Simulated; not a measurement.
**SnGeN2: ab initio molecular dynamics**

This session takes SnGeN2 and sets out to follow short trajectories in a supercell.

Method: DFT PBE, scalar-relativistic, plane waves, PAW.

**1. The structure to begin with**

Symmetry: Ima2, No. 46, orthorhombic system. The conventional cell has a = 5.703 Å, b = 7.804 Å, c = 5.150 Å, α = 90.00°, β = 90.00°, γ = 90.00°. Sn (site symmetry m) is surrounded by 3 N at 2.28 to 2.30 Å. Ge (site symmetry m) has 4 N at 1.84 to 1.92 Å as nearest neighbours. Around N (site symmetry m) lie 2 Ge at 1.84 to 1.88 Å and 1 Sn at 2.30 Å. N (site symmetry 2) is surrounded by 2 Ge at 1.92 Å and 2 Sn at 2.28 Å.

As a file:

```
Sn Ge N
1.0
    -2.85161    3.90189    2.57482
     2.85161   -3.90189    2.57482
     2.85161    3.90189   -2.57482
Sn Ge N
2 2 4
Direct
  0.81753 0.44906 0.86847
  0.58059 0.94906 0.13153
  0.38426 0.50228 0.38198
  0.12030 0.00228 0.61802
  0.04086 0.14504 0.39582
  0.74922 0.64504 0.60418
  0.40362 0.90362 0.50000
  0.40362 0.40362 0.00000
```

Source of the structure: the Materials Project (structure only).

**2. A first look at the start**

The input, input.yaml:

```yaml
crystal:
  lattice:
    - [-2.851606, 3.901889, 2.5748195]
    - [2.851606, -3.901889, 2.5748195]
    - [2.851606, 3.901889, -2.5748195]
  atoms:
    - { symbol: Sn, position: [0.81753, 0.449062, 0.868468] }
    - { symbol: Sn, position: [0.580594, 0.949062, 0.131532] }
    - { symbol: Ge, position: [0.384258, 0.50228, 0.381978] }
    - { symbol: Ge, position: [0.120302, 0.00228, 0.618022] }
    - { symbol: "N", position: [0.040862, 0.145039, 0.395823] }
    - { symbol: "N", position: [0.749216, 0.645039, 0.604177] }
    - { symbol: "N", position: [0.40362, 0.90362, 0.5] }
    - { symbol: "N", position: [0.40362, 0.40362, 0.0] }
basis:
  ecutwfc: 420
kpoints:
  mp_grid: { grid: [6, 6, 6] }
hamiltonian:
  xc: pbe
scf:
  occupations: { method: gaussian, width: 0.1 }
output:
  forces: true
  stress: true
  eigenvalues: true
```

Run with:

```sh
dft run input.yaml --threads 4 --pin off --max-ram 5120MiB --backend cpu --events-out ev --progress --plain --runs-dir out
```

The program printed, shortened:

```text
[...]
SCF converged after 7 iterations
Free energy (F): -22173.274161 eV
[...]
E sigma→0 (E₀):  -22173.274161 eV
Fermi energy:    11.315605 eV
[...]
--- Forces (eV/Å), atoms counted from 1 ---
  atom   1  Sn     0.00000000    -0.01392075    -0.00553193
  atom   2  Sn     0.00000000     0.01392075    -0.00553193
  atom   3  Ge     0.00000000    -0.01640163     0.03081345
  atom   4  Ge     0.00000000     0.01640163     0.03081345
  atom   5  N      0.00000000    -0.04014224    -0.04989309
  atom   6  N      0.00000000     0.04014224    -0.04989309
  atom   7  N      0.00000000     0.00000000     0.02463858
  atom   8  N      0.00000000     0.00000000     0.02463858
[...]
--- Stress (GPa, compression-positive) ---
        0.406298       0.000000       0.000000
        0.000000       0.516662      -0.000000
        0.000000      -0.000000       0.671501
  P = ⅓ Tr σ = 0.5315 GPa (5.315 kbar)
--- Band table (eV; the first three rows and the last of 46) ---
[...]
```

Run time: 7.1 s. Hardware: 4 threads of an x86-64 CPU, shared host; peak memory 0.6 GiB.

No relaxation comes first: the listed cell is the starting point.

**3. Reference: the perfect supercell**

The input, input.yaml:

```yaml
crystal:
  lattice:
    - [0.0, 0.0, -5.149639]
    - [5.703212, 0.0, 0.0]
    - [0.0, -7.803778, 0.0]
  atoms:
    - { symbol: Sn, position: [0.300938, 0.75, 0.881532] }
    - { symbol: Sn, position: [0.800938, 0.25, 0.381532] }
    - { symbol: Sn, position: [0.800938, 0.75, 0.618468] }
    - { symbol: Sn, position: [0.300938, 0.25, 0.118468] }
    - { symbol: Ge, position: [0.24772, 0.75, 0.368022] }
    - { symbol: Ge, position: [0.74772, 0.25, 0.868022] }
    - { symbol: Ge, position: [0.74772, 0.75, 0.131978] }
    - { symbol: Ge, position: [0.24772, 0.25, 0.631978] }
    - { symbol: "N", position: [0.604961, 0.75, 0.354177] }
    - { symbol: "N", position: [0.104961, 0.25, 0.854177] }
    - { symbol: "N", position: [0.104961, 0.75, 0.145823] }
    - { symbol: "N", position: [0.604961, 0.25, 0.645823] }
    - { symbol: "N", position: [0.09638, 0.0, 0.5] }
    - { symbol: "N", position: [0.59638, 0.5, 0.0] }
    - { symbol: "N", position: [0.09638, 0.5, 0.5] }
    - { symbol: "N", position: [0.59638, 0.0, 0.0] }
  symmetry: { detect: false }
basis:
  ecutwfc: 420
kpoints:
  mp_grid: { grid: [2, 2, 2], shift: [0.5, 0.5, 0.5] }
hamiltonian:
  xc: pbe
scf:
  occupations: { method: gaussian, width: 0.1 }
output:
  forces: true
  stress: true
  eigenvalues: true
```

Run with:

```sh
dft run input.yaml --threads 4 --pin off --max-ram 5120MiB --backend cpu --events-out ev --progress --plain --runs-dir out
```

The program printed, shortened:

```text
Warning: RAYON_NUM_THREADS=4 ignored (pool sized by the plan → 4); use --threads N
[...]
Pseudopotentials: kind: paw
Pseudopotential: Sn, paw, valence charge 14, recommended cutoff 420 eV (normal), Sn.paw
Pseudopotential: Ge, paw, valence charge 14, recommended cutoff 420 eV (normal), Ge.paw
Pseudopotential: N, paw, valence charge 5, recommended cutoff 420 eV (normal), N.paw
Functional definition: PBE
[...]
Crystal: 16 atoms, lattice volume = 229.193 Å³
Basis set: ecut = 420 eV, 4505 PW (Γ), exchange–correlation on 72×80×108 points (8 copies of the dense FFT grid, shifted against one another)
Bands: 92, of which v1, the nominal top of the filled ones, is band 76 counted from 1 (75 counted from 0)
Symmetry: 1 space group operations
k-points: 4 of 8 (time reversal used)
[...]
SCF iter   1: F=—  HF=-44346.890872 eV  |F-HF|=—  |Δ(HF+E_count)|=         —  Δρ=2.97e-3  dr2=1.38e-2  ethr=1.77e-3  ⟨swp⟩=6.0  Hψ=1404  notcnv=0
[...]
SCF iter   7: F=-44346.884427 eV  HF=-44346.884427 eV  |F-HF|=8.17e-9  |Δ(HF+E_count)|=   2.58e-7  Δρ=2.93e-6  dr2=1.59e-8  ethr=6.58e-11  ⟨swp⟩=9.0  Hψ=1284  notcnv=0
[...]
SCF converged after 7 iterations
Free energy (F): -44346.884427 eV
[...]
E sigma→0 (E₀):  -44346.884427 eV
Fermi energy:    11.448095 eV
[...]
--- Forces (eV/Å), atoms counted from 1 ---
  atom   1  Sn     0.00000081     0.06850606     0.06780623
  atom   2  Sn    -0.00000022     0.06850541     0.06780682
  atom   3  Sn    -0.00000031    -0.06850518     0.06780642
  atom   4  Sn     0.00000025    -0.06850595     0.06780615
  atom   5  Ge     0.00000035    -0.01938884     0.03737144
  atom   6  Ge    -0.00000043    -0.01938897     0.03737052
  atom   7  Ge    -0.00000007     0.01938949     0.03737109
  atom   8  Ge    -0.00000025     0.01938967     0.03737111
[...]
--- Stress (GPa, compression-positive) ---
       -0.349541      -0.000000       0.000000
       -0.000000       0.736185      -0.000001
        0.000000      -0.000001       0.010577
  P = ⅓ Tr σ = 0.1324 GPa (1.324 kbar)
--- Band table (eV) ---
[...]
```

Run time: 2.3 s. Hardware: 4 threads of an x86-64 CPU, shared host; peak memory 0.73 GiB.

**4. Dynamics at 200 K**

33 steps of 2 fs with a Langevin thermostat and barostat, velocities drawn for 200 K, at 1.00 times the reference volume, target pressure 2 GPa.

Edit input.yaml of step 3 so:

```diff
@@ -22,3 +22,2 @@
     - { symbol: "N", position: [0.59638, 0.0, 0.0] }
-  symmetry: { detect: false }
 basis:
@@ -30,3 +29,5 @@
 scf:
-  occupations: { method: gaussian, width: 0.1 }
+  occupations: { method: fermi_dirac, width: 0.02 }
+  lower_state_search: "off"
+  convergence: { dr2_threshold: 1.0e-07 }
 output:
@@ -34,2 +35,10 @@
   stress: true
-  eigenvalues: true
+md:
+  timestep: 2.0
+  n_steps: 33
+  ensemble: npt_langevin
+  temperature: 200.0
+  initial_velocities: maxwell_boltzmann
+  seed: 5809
+  friction: 0.005
+  pressure: 2.0
```

Run with:

```sh
dft run input.yaml --threads 4 --pin off --max-ram 5120MiB --backend cpu --events-out ev --progress --plain --runs-dir out
```

The program printed, shortened:

```text
Warning: md: disabling space-group detection — thermal motion breaks the input geometry's symmetry, so no spatial operation reduces the k-mesh or symmetrises the density; time reversal is kept, so that k and −k are solved as one point where they differ and the mesh holds both, and exact [...]
Warning: md.ensemble: scf.convergence.dr2_threshold = 1e-7 eV (the SCF's general default) is looser than the 8e-8 eV advised for a trajectory that moves its cell on the stress, at its friction, temperature and timestep (5e-9 eV for each atom of the cell: 16). What an SCF threshold leaves [...]
Warning: RAYON_NUM_THREADS=4 ignored (pool sized by the plan → 4); use --threads N
[...]
Pseudopotentials: kind: paw
Pseudopotential: Sn, paw, valence charge 14, recommended cutoff 420 eV (normal), Sn.paw
Pseudopotential: Ge, paw, valence charge 14, recommended cutoff 420 eV (normal), Ge.paw
Pseudopotential: N, paw, valence charge 5, recommended cutoff 420 eV (normal), N.paw
Functional definition: PBE
[...]
Crystal: 16 atoms, lattice volume = 229.193 Å³
Basis set: ecut = 420 eV (smoothed over ±3.0 %; plane waves to 437.0 eV, density to 1747.9 eV), 4753 PW (Γ), exchange–correlation on 72×80×108 points (8 copies of the dense FFT grid, shifted against one another)
Bands: 92, of which v1, the nominal top of the filled ones, is band 76 counted from 1 (75 counted from 0)
Symmetry: 1 space group operations
k-points: 4 of 8 (time reversal used)
[...]
SCF iter   1: F=—  HF=-44346.890037 eV  |F-HF|=—  |Δ(HF+E_count)|=         —  Δρ=2.95e-3  dr2=1.35e-2  ethr=1.77e-3  ⟨swp⟩=6.0  Hψ=1404  notcnv=0
[...]
md step     0: t =     0.00 fs  T =   187.5 K  F+E_penalty+E_count = -44346.88348892 eV  E_kin = 0.387780 eV  conserved = -44343.72835238 eV  P_inst = 0.3138 GPa  V = 229.1929 Å³  selection 1  (7 SCF iters)
[...]
md step     4: t =     8.00 fs  T =   157.9 K  F+E_penalty+E_count = -44346.78783173 eV  E_kin = 0.326611 eV  conserved = -44343.72770768 eV  P_inst = 0.3306 GPa  V = 229.0859 Å³  selection 1  (6 SCF iters)
md step     5: t =    10.00 fs  T =   146.2 K  F+E_penalty+E_count = -44346.74988457 eV  E_kin = 0.302358 eV  conserved = -44343.72739760 eV  P_inst = 0.3783 GPa  V = 229.0017 Å³  selection 1  (4 SCF iters)
```

**5. The output, continued: dynamics (npt_langevin) at 200 K, volume x 1.0**

Output, continued, shortened:

```text
md step     6: t =    12.00 fs  T =   124.3 K  F+E_penalty+E_count = -44346.71691997 eV  E_kin = 0.257056 eV  conserved = -44343.72709007 eV  P_inst = 0.4083 GPa  V = 228.9262 Å³  selection 1  (4 SCF iters)
[...]
md step    13: t =    26.00 fs  T =   116.8 K  F+E_penalty+E_count = -44346.64190121 eV  E_kin = 0.241627 eV  conserved = -44343.72843618 eV  P_inst = 1.2318 GPa  V = 227.4197 Å³  selection 1  (4 SCF iters)
[...]
md step    20: t =    40.00 fs  T =    81.1 K  F+E_penalty+E_count = -44346.51573991 eV  E_kin = 0.167770 eV  conserved = -44343.72783854 eV  P_inst = 2.9431 GPa  V = 225.2492 Å³  selection 1  (6 SCF iters)
[...]
md step    27: t =    54.00 fs  T =   100.8 K  F+E_penalty+E_count = -44346.50334458 eV  E_kin = 0.208381 eV  conserved = -44343.72753987 eV  P_inst = 2.8278 GPa  V = 224.9133 Å³  selection 1  (4 SCF iters)
[...]
  atom   4  Sn    -0.14549547    -0.18565174     0.66518617
  atom   5  Ge    -0.29595211    -0.10238404     0.13105931
  atom   6  Ge    -0.78786575     1.11627340    -1.03868057
  atom   7  Ge     0.42646554    -0.31491523    -1.10375562
  atom   8  Ge    -0.34275975    -0.09381287     0.68406421
[...]
--- Stress (GPa, compression-positive) ---
        1.770877      -0.106948       0.107692
       -0.106948       2.799586      -0.257569
        0.107692      -0.257569       0.930872
  P = ⅓ Tr σ = 1.8338 GPa (18.338 kbar)
--- MD trajectory: 33 steps, t = 0.0 → 66.0 fs ---
  final state: T = 165.3 K   F+E_penalty+E_count = -44346.58911994 eV   E_kin = 0.341860 eV
  conserved energy: peak-to-peak 1.725e-3 eV (1.078e-4 eV/atom) over 66.0 fs
  cell: V = 225.6653 Å³ at the end; means of 34 rows, the approach among them: V = 226.7536 Å³, P_inst = 1.7391 GPa
  mean static stress (GPa): xx 1.0447  yy 2.5667  zz 1.2517  yz -0.4478  xz -0.1228  xy -0.0292
  the result is of one more SCF, on plane waves selected at the last cell: its energy does not rank with the rows'
```

Wall time 65 s (4 threads of an x86-64 CPU, shared host); peak memory 0.82 GiB.

**6. Along the run**

Step by step (energy changes from step 0; pressure with its kinetic part):

| time (fs) | T (K) | potential (meV/atom) | pressure (GPa) |
| --- | --- | --- | --- |
| 0.0 | 188 | 0.0 | 0.3 |
| 2.0 | 188 | 0.5 | 0.3 |
| 4.0 | 186 | 1.7 | 0.3 |
| 6.0 | 173 | 3.7 | 0.3 |
| 8.0 | 158 | 6.0 | 0.3 |
| 10.0 | 146 | 8.4 | 0.4 |
| 12.0 | 124 | 10.4 | 0.4 |
| 14.0 | 111 | 11.8 | 0.4 |
| 16.0 | 99 | 12.5 | 0.5 |
| 18.0 | 104 | 12.8 | 0.6 |
| 20.0 | 102 | 13.0 | 0.7 |
| 22.0 | 110 | 13.2 | 0.8 |
| 24.0 | 121 | 13.9 | 1.0 |
| 26.0 | 117 | 15.1 | 1.2 |
| 28.0 | 107 | 16.9 | 1.5 |
| 30.0 | 96 | 19.0 | 1.8 |
| 32.0 | 83 | 21.2 | 2.2 |
| 34.0 | 78 | 22.9 | 2.5 |
| 36.0 | 68 | 23.6 | 2.7 |
| 38.0 | 73 | 23.5 | 2.8 |
| 40.0 | 81 | 23.0 | 2.9 |
| 42.0 | 92 | 22.1 | 3.0 |
| 44.0 | 104 | 21.3 | 3.0 |
| 46.0 | 109 | 21.0 | 3.0 |
| 48.0 | 108 | 21.3 | 3.0 |
| 50.0 | 114 | 22.1 | 3.0 |
| 52.0 | 108 | 23.1 | 2.9 |
| 54.0 | 101 | 23.8 | 2.8 |
| 56.0 | 120 | 23.7 | 2.8 |
| 58.0 | 132 | 23.0 | 2.6 |
| 60.0 | 147 | 21.8 | 2.5 |
| 62.0 | 155 | 20.5 | 2.4 |
| 64.0 | 156 | 19.3 | 2.2 |
| 66.0 | 165 | 18.4 | 2.0 |

Frames as positions (Å) and forces (eV/Å):

```xyz
16
Lattice="0.000 0.000 -5.118 5.668 0.000 0.000 0.000 -7.756 0.000" Properties=species:S:1:pos:R:3:forces:R:3 pbc="T T T" time_fs=44.0 T_K=104
Sn    4.249   -6.856   -1.502    0.166    0.628   -0.125
Sn    1.468   -2.888   -4.118   -0.343   -0.628   -0.021
Sn    4.251   -4.743   -4.083    0.152   -0.732    0.329
Sn    1.439   -0.929   -1.574   -0.277   -0.471    0.394
Ge    4.238   -2.831   -1.260    0.010   -0.540    0.006
Ge    1.445   -6.807   -3.870   -0.445    0.610    0.894
Ge    4.189   -1.024   -3.849    0.652    0.071    0.885
Ge    1.408   -4.954   -1.274   -0.043    0.797   -0.076
N     4.086   -2.739   -3.083    0.353    0.141   -0.404
N     1.560   -6.666   -0.564   -0.184   -0.169   -0.018
N     4.068   -1.114   -0.539    0.319   -0.211   -0.261
N     1.307   -5.096   -3.099    0.211    0.633   -0.297
N     0.002   -3.868   -0.477   -0.108    0.115   -0.161
N     2.847   -0.002   -2.982   -0.280   -0.005   -0.712
N     2.815   -3.858   -0.490   -0.134   -0.203   -0.140
N    -0.012   -0.041   -3.074   -0.051   -0.036   -0.294
16
Lattice="0.000 0.000 -5.123 5.674 0.000 0.000 0.000 -7.764 0.000" Properties=species:S:1:pos:R:3:forces:R:3 pbc="T T T" time_fs=66.0 T_K=165
Sn    4.248   -6.854   -1.494    0.077    0.303    0.243
Sn    1.466   -2.896   -4.129   -0.255   -0.553   -0.439
Sn    4.263   -4.721   -4.036    0.096   -0.744   -0.281
Sn    1.442   -0.961   -1.585   -0.146   -0.185    0.665
Ge    4.239   -2.869   -1.285   -0.296   -0.102    0.131
Ge    1.445   -6.806   -3.819   -0.788    1.116   -1.039
Ge    4.208   -0.991   -3.814    0.426   -0.315   -1.104
Ge    1.401   -4.932   -1.324   -0.343   -0.094    0.684
N     4.124   -2.710   -3.132    0.224   -0.296    0.470
N     1.534   -6.689   -0.563   -0.254    0.315    0.011
N     4.085   -1.145   -0.545    0.294    0.023    0.163
N     1.304   -5.018   -3.159    0.150   -0.302    0.053
N    -0.031   -3.886   -0.496    0.167   -0.002   -0.131
N     2.845    0.016   -3.038   -0.197   -0.059    0.296
N     2.786   -3.907   -0.547    0.475    0.374    0.271
N    -0.015   -0.059   -3.072    0.367    0.521    0.007
```

Pair distribution functions g(r) over the second half, up to half the cell's height:

| r (Å) | Ge-N | N-Sn |
| --- | --- | --- |
| 1.65 | 0.0 | 0.0 |
| 1.75 | 0.5 | 0.0 |
| 1.85 | 15.1 | 0.0 |
| 1.95 | 9.5 | 0.0 |
| 2.05 | 0.0 | 0.0 |
| 2.15 | 0.0 | 0.3 |
| 2.25 | 0.0 | 9.1 |
| 2.35 | 0.0 | 2.9 |
| 2.45 | 0.0 | 0.6 |

(Part 1 of 2 ends here.)
